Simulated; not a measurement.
# Cl2H5NSi2: a spread of methods and bases, part 2 of 2

Gaussian basis; the settings change from run to run.

## (6) PBEsol/cc-pVTZ-DK

Set apart from the defaults: unrestricted orbitals, D3(BJ) dispersion, relativity set to none.

in.yaml

```yaml
crystal:
  periodic: [false, false, false]
  atoms:
    - {symbol: Si, position_ang: [-0.432643, 1.542715, -0.208233]}
    - {symbol: N, position_ang: [0.595494, 0.163666, 0.025153]}
    - {symbol: Si, position_ang: [0.144941, -1.469159, 0.125151]}
    - {symbol: Cl, position_ang: [1.448910, -2.623765, -0.946914]}
    - {symbol: Cl, position_ang: [0.188259, -2.180232, 2.046223]}
    - {symbol: H, position_ang: [-0.446328, 2.421739, 0.990059]}
    - {symbol: H, position_ang: [-1.797040, 1.019851, -0.460608]}
    - {symbol: H, position_ang: [0.028779, 2.349561, -1.367353]}
    - {symbol: H, position_ang: [1.573581, 0.359590, 0.195084]}
    - {symbol: H, position_ang: [-1.220850, -1.635068, -0.395762]}
basis:
  gaussian: {orbitals: cc-pVTZ-DK}
magnetization: {spin_polarized: true, initial_magnetization: 0}
hamiltonian: {xc: {name: PBEsol}, dispersion: d3bj, pseudopotentials: {relativity: none}}
```

The run is started by

```sh
dft run in.yaml --threads 4 --pin off --events-out ev --progress --plain --max-ram 10444MiB
```

The program printed:

```text
Functional definition: PBEsol
  name "PBEsol"
  cite "Perdew et al., Phys. Rev. Lett. 100, 136406 (2008) doi:10.1103/PhysRevLett.100.136406"
  cite "Perdew, Burke & Ernzerhof, Phys. Rev. Lett. 77, 3865 (1996) doi:10.1103/PhysRevLett.77.3865"
  parent pbesol
  exchange = pbesol_x
  correlation = pbesol_c
1572 factors; their error is unknown
mean field evaluation 1: about -42248.0131 eV, gradient 4.9e1 eV
mean field evaluation 2: about -42212.2136 eV, gradient 9.1e1 eV
mean field evaluation 4: about -42256.9558 eV, gradient 6.0e0 eV
mean field evaluation 8: about -42257.1183 eV, gradient 1.4e-1 eV
mean field evaluation 16: about -42257.0450 eV, gradient 1.1e-4 eV
mean field -42257.04495565 eV, -1552.9177592663 hartree, gradient 1.9e-5 eV, S^2 0.000000; 0 other end points of the search recorded, 0 dependent functions left out
reference -42257.04500353 eV, -1552.9177610258 hartree; 37, 37 occupied and 199, 199 virtual orbitals, 1572 factors
WARN: the results are in doubt because the basis set is contracted for relativity, which is off
Total energy: -42257.18467865 eV, -1552.9228939919 hartree
In doubt: the basis set is contracted for relativity, which is off
```

Wall time 4.3 s (4 threads of Arm Neoverse V1, shared host).

⟨S²⟩ 0.000. The log holds a warning on this run.

## (7) CAM-B3LYP/def2-TZVPP

Options: unrestricted orbitals, atoms shaken by 0.15 Å, D3(BJ) dispersion, high accuracy.

in.yaml

```yaml
crystal:
  periodic: [false, false, false]
  atoms:
    - {symbol: Si, position_ang: [-0.496008, 1.416888, -0.100051]}
    - {symbol: N, position_ang: [0.886094, 0.224914, -0.088919]}
    - {symbol: Si, position_ang: [0.284867, -1.237337, 0.245996]}
    - {symbol: Cl, position_ang: [1.490998, -2.347838, -0.900944]}
    - {symbol: Cl, position_ang: [0.452282, -2.246811, 2.198074]}
    - {symbol: H, position_ang: [-0.114579, 2.326225, 1.060954]}
    - {symbol: H, position_ang: [-1.628577, 0.829402, -0.865222]}
    - {symbol: H, position_ang: [-0.256109, 2.549778, -1.448507]}
    - {symbol: H, position_ang: [1.581342, 0.500449, 0.376423]}
    - {symbol: H, position_ang: [-1.268350, -1.894002, -0.615238]}
basis:
  gaussian: {orbitals: def2-TZVPP}
magnetization: {spin_polarized: true, initial_magnetization: 0}
hamiltonian: {xc: {name: CAM-B3LYP}, dispersion: d3bj}
accuracy: high
```

The command is unchanged.

The program printed:

```text
Functional definition: CAM-B3LYP
  name "CAM-B3LYP"
  cite "Yanai, Tew & Handy, Chem. Phys. Lett. 393, 51 (2004) doi:10.1016/j.cplett.2004.06.011"
  cite "Iikura, Tsuneda, Yanai & Hirao, J. Chem. Phys. 115, 3540 (2001) doi:10.1063/1.1383587"
  cite "Becke, Phys. Rev. A 38, 3098 (1988) doi:10.1103/PhysRevA.38.3098"
  cite "Lee, Yang & Parr, Phys. Rev. B 37, 785 (1988) doi:10.1103/PhysRevB.37.785"
  cite "Vosko, Wilk & Nusair, Can. J. Phys. 58, 1200 (1980) doi:10.1139/p80-159"
  parameter alpha = 0.19
  parameter beta = 0.46
  parameter omega = 0.33/bohr
  parameter ac = 0.81
  # Exact exchange under (alpha + beta erf(omega r))/r, Becke's under what is left of 1/r.
  exchange = (1 - alpha - beta)*b88_x + beta*b88_x_sr(omega) + alpha*exact_x + beta*exact_x_lr(omega)
  correlation = (1 - ac)*vwn5_c + ac*lyp_c
4521 factors; integrals over basis functions are off by at most 3.1e-8 eV
667 factors; integrals over basis functions are off by at most 2.7e-9 eV
mean field evaluation 1: about -42367.7991 eV, gradient 4.4e1 eV
mean field evaluation 2: about -42361.6115 eV, gradient 5.6e1 eV
mean field evaluation 4: about -42374.5793 eV, gradient 2.5e0 eV
mean field evaluation 8: about -42374.6899 eV, gradient 1.1e-1 eV
mean field evaluation 16: about -42374.6900 eV, gradient 5.9e-5 eV
mean field -42374.68996542 eV, -1557.2411336329 hartree, gradient 5.5e-8 eV, S^2 0.000000; 0 other end points of the search recorded, 0 dependent functions left out
reference -42374.68998898 eV, -1557.2411344984 hartree; 37, 37 occupied and 232, 232 virtual orbitals, 4521 factors
Total energy: -42374.98246277 eV, -1557.2518827119 hartree
```

Wall time 32 s (4 threads of Arm Neoverse V1, shared host); peak memory 2.9 GiB.

⟨S²⟩ 0.000.

## (8) BHLYP/pcseg-2

Set apart from the defaults: D3(BJ) dispersion.

in.yaml

```yaml
crystal:
  periodic: [false, false, false]
  atoms:
    - {symbol: Si, position_ang: [-0.432643, 1.542715, -0.208233]}
    - {symbol: N, position_ang: [0.595494, 0.163666, 0.025153]}
    - {symbol: Si, position_ang: [0.144941, -1.469159, 0.125151]}
    - {symbol: Cl, position_ang: [1.448910, -2.623765, -0.946914]}
    - {symbol: Cl, position_ang: [0.188259, -2.180232, 2.046223]}
    - {symbol: H, position_ang: [-0.446328, 2.421739, 0.990059]}
    - {symbol: H, position_ang: [-1.797040, 1.019851, -0.460608]}
    - {symbol: H, position_ang: [0.028779, 2.349561, -1.367353]}
    - {symbol: H, position_ang: [1.573581, 0.359590, 0.195084]}
    - {symbol: H, position_ang: [-1.220850, -1.635068, -0.395762]}
basis:
  gaussian: {orbitals: pcseg-2}
hamiltonian: {xc: {name: BHLYP}, dispersion: d3bj}
```

Same command.

The program printed:

```text
Functional definition: BHLYP
  name "BHLYP"
  cite "Becke, J. Chem. Phys. 98, 1372 (1993) doi:10.1063/1.464304"
  cite "Becke, Phys. Rev. A 38, 3098 (1988) doi:10.1103/PhysRevA.38.3098"
  cite "Lee, Yang & Parr, Phys. Rev. B 37, 785 (1988) doi:10.1103/PhysRevB.37.785"
  parameter a = 0.5
  exchange = (1 - a)*b88_x + a*exact_x
  correlation = lyp_c
1676 factors; their error is unknown
mean field evaluation 1: about -42372.7419 eV, gradient 5.2e1 eV
mean field evaluation 2: about -42370.8593 eV, gradient 5.7e1 eV
mean field evaluation 4: about -42377.6941 eV, gradient 1.8e0 eV
mean field evaluation 8: about -42377.7022 eV, gradient 1.0e-1 eV
mean field evaluation 16: about -42378.1560 eV, gradient 4.5e-5 eV
mean field -42378.15600919 eV, -1557.3685083917 hartree, gradient 4.5e-5 eV, S^2 0.000000; 0 other end points of the search recorded, 0 dependent functions left out
reference -42378.15623940 eV, -1557.3685168518 hartree; 37, 37 occupied and 199, 199 virtual orbitals, 1676 factors
Total energy: -42378.62728303 eV, -1557.3858273862 hartree
```

Wall time 3.4 s (4 threads of Arm Neoverse V1, shared host); peak memory 0.55 GiB.

## (9) B97M-V/def2-SVP

Options: charge -1, multiplicity 2, atoms shaken by 0.08 Å, high accuracy.

in.yaml

```yaml
crystal:
  periodic: [false, false, false]
  atoms:
    - {symbol: Si, position_ang: [-0.340436, 1.386306, -0.283660]}
    - {symbol: N, position_ang: [0.524695, 0.067681, -0.088724]}
    - {symbol: Si, position_ang: [0.201296, -1.345596, 0.085175]}
    - {symbol: Cl, position_ang: [1.369002, -2.686359, -0.925317]}
    - {symbol: Cl, position_ang: [0.068814, -2.192064, 2.101048]}
    - {symbol: H, position_ang: [-0.516191, 2.384865, 1.018613]}
    - {symbol: H, position_ang: [-1.817762, 0.945964, -0.408034]}
    - {symbol: H, position_ang: [0.038168, 2.390215, -1.404077]}
    - {symbol: H, position_ang: [1.526396, 0.226822, 0.254268]}
    - {symbol: H, position_ang: [-1.224345, -1.673784, -0.272711]}
basis:
  gaussian: {orbitals: def2-SVP}
total_charge: -1
magnetization: {spin_polarized: true, initial_magnetization: 1}
hamiltonian: {xc: {name: B97M-V}}
accuracy: high
output: {forces: true}
```

Same command.

The program printed:

```text
Functional definition: B97M-V
  name "B97M-V"
  cite "Mardirossian & Head-Gordon, J. Chem. Phys. 142, 074111 (2015) doi:10.1063/1.4907719"
  cite "Becke, J. Chem. Phys. 107, 8554 (1997) doi:10.1063/1.475007"
  cite "Vydrov & Van Voorhis, J. Chem. Phys. 133, 244103 (2010) doi:10.1063/1.3521275"
  # Of w^i u^j: cxij and so on, Table III.
  parameter cx00 = 1.000
  parameter cx01 = 1.308
  parameter cx02 = 1.901
  parameter cx10 = 0.416
  parameter cx11 = 3.070
  parameter css00 = 1.000
  parameter css02 = -1.855
  parameter css10 = -5.668
  parameter css32 = -20.497
  parameter css42 = -20.364
  parameter cos00 = 1.000
  parameter cos01 = 1.573
  parameter cos03 = -6.298
  parameter cos10 = 2.535
  parameter cos32 = -6.427
  parameter b = 6.0
  parameter c = 0.01
  gx(w, u) = cx00 + cx01*u + cx02*u^2 + (cx10 + cx11*u)*w
  gss(w, u) = css00 + css02*u^2 + css10*w + (css32*w^3 + css42*w^4)*u^2
  gos(w, u) = cos00 + cos01*u + cos03*u^3 + cos10*w + cos32*w^3*u^2
  exchange = spin_sum(e_x_unif_s*gx(b97_w, b97_u_x))
  correlation = spin_sum(e_c_pw_mod_same_spin*gss(b97_w, b97_u_same))
      + integral(e_c_pw_mod_opposite_spin*gos(b97_w_opposite, b97_u_opposite)) + vv10(b, c)
2378 factors; integrals over basis functions are off by at most 1.0e-8 eV
mean field evaluation 1: about -42342.3253 eV, gradient 3.2e1 eV
mean field evaluation 2: about -42331.0980 eV, gradient 5.6e1 eV
mean field evaluation 4: about -42347.0476 eV, gradient 2.9e0 eV
mean field evaluation 8: about -42347.1214 eV, gradient 4.1e-1 eV
mean field evaluation 16: about -42347.1256 eV, gradient 1.3e-2 eV
mean field evaluation 32: about -42347.1256 eV, gradient 2.7e-7 eV
mean field -42347.12564604 eV, -1556.2281635791 hartree, gradient 9.7e-8 eV, S^2 0.752079; 7 other end points of the search recorded, 0 dependent functions left out
the calculation of the forces begins
reference -42347.12565173 eV, -1556.2281637882 hartree; 38, 37 occupied and 73, 74 virtual orbitals, 2378 factors
Total energy: -42347.12565173 eV, -1556.2281637882 hartree
Atom 0 at    -0.340436     1.386306    -0.283660 Å, force    -4.488966     6.342047    -0.217632 eV/Å
Atom 1 at     0.524695     0.067681    -0.088724 Å, force     5.680608     8.421038    -0.931525 eV/Å
Atom 2 at     0.201296    -1.345596     0.085175 Å, force    -3.776452   -12.750315     3.063716 eV/Å
Atom 3 at     1.369002    -2.686359    -0.925317 Å, force     0.590878    -0.937342    -0.755387 eV/Å
Atom 4 at     0.068814    -2.192064     2.101048 Å, force     0.041106    -0.046641    -0.135270 eV/Å
Atom 5 at    -0.516191     2.384865     1.018613 Å, force     0.629579    -1.054264    -1.075170 eV/Å
Atom 6 at    -1.817762     0.945964    -0.408034 Å, force     0.569068     0.366557    -0.308477 eV/Å
Atom 7 at     0.038168     2.390215    -1.404077 Å, force    -0.312251    -0.427803     0.442190 eV/Å
Atom 8 at     1.526396     0.226822     0.254268 Å, force     0.881568     0.213669     0.224086 eV/Å
Atom 9 at    -1.224345    -1.673784    -0.272711 Å, force     0.184860    -0.126946    -0.306531 eV/Å
Dipole moment:     0.118730    -0.602646    -0.171023 e Å
```

Wall time 69 s (4 threads of Arm Neoverse V1, shared host); peak memory 1.2 GiB.

Largest force 13.646 eV/Å, ⟨S²⟩ 0.752.

## (10) All runs side by side

```
               level  charge  multiplicity  geometry  functions  energy (eV)   time
     BLYP/def2-mTZVP       0             1   relaxed        122   -42375.899  1.3 s
    wB97/aug-cc-pVDZ      -1             2   relaxed        176   -42374.689   75 s
     r2SCANh/pcseg-2       0             1    shaken        236   -42373.593   13 s
       HSE06/cc-pVTZ       0             1    shaken        236   -42357.767    6 s
   PBEsol/cc-pVTZ-DK       0             1   relaxed        236   -42257.185  4.3 s
CAM-B3LYP/def2-TZVPP       0             1    shaken        269   -42374.982   32 s
       BHLYP/pcseg-2       0             1   relaxed        236   -42378.627  3.4 s
     B97M-V/def2-SVP      -1             2    shaken        111   -42347.126   69 s
```

## (11) Outcome

What follows sums up all 2 parts.

| quantity | value |
| --- | --- |
| runs | 8 |
| quickest | BLYP/def2-mTZVP, 1.3 s |
| slowest | wB97/aug-cc-pVDZ, 75 s |
| spread of total energies, same state and geometry | 121.4 eV |

wB97/aug-cc-pVDZ took 58 times as long as BLYP/def2-mTZVP. The jobs differ in tasks and options as well as level. The totals spread over 121 eV; they can't be compared across methods or bases.
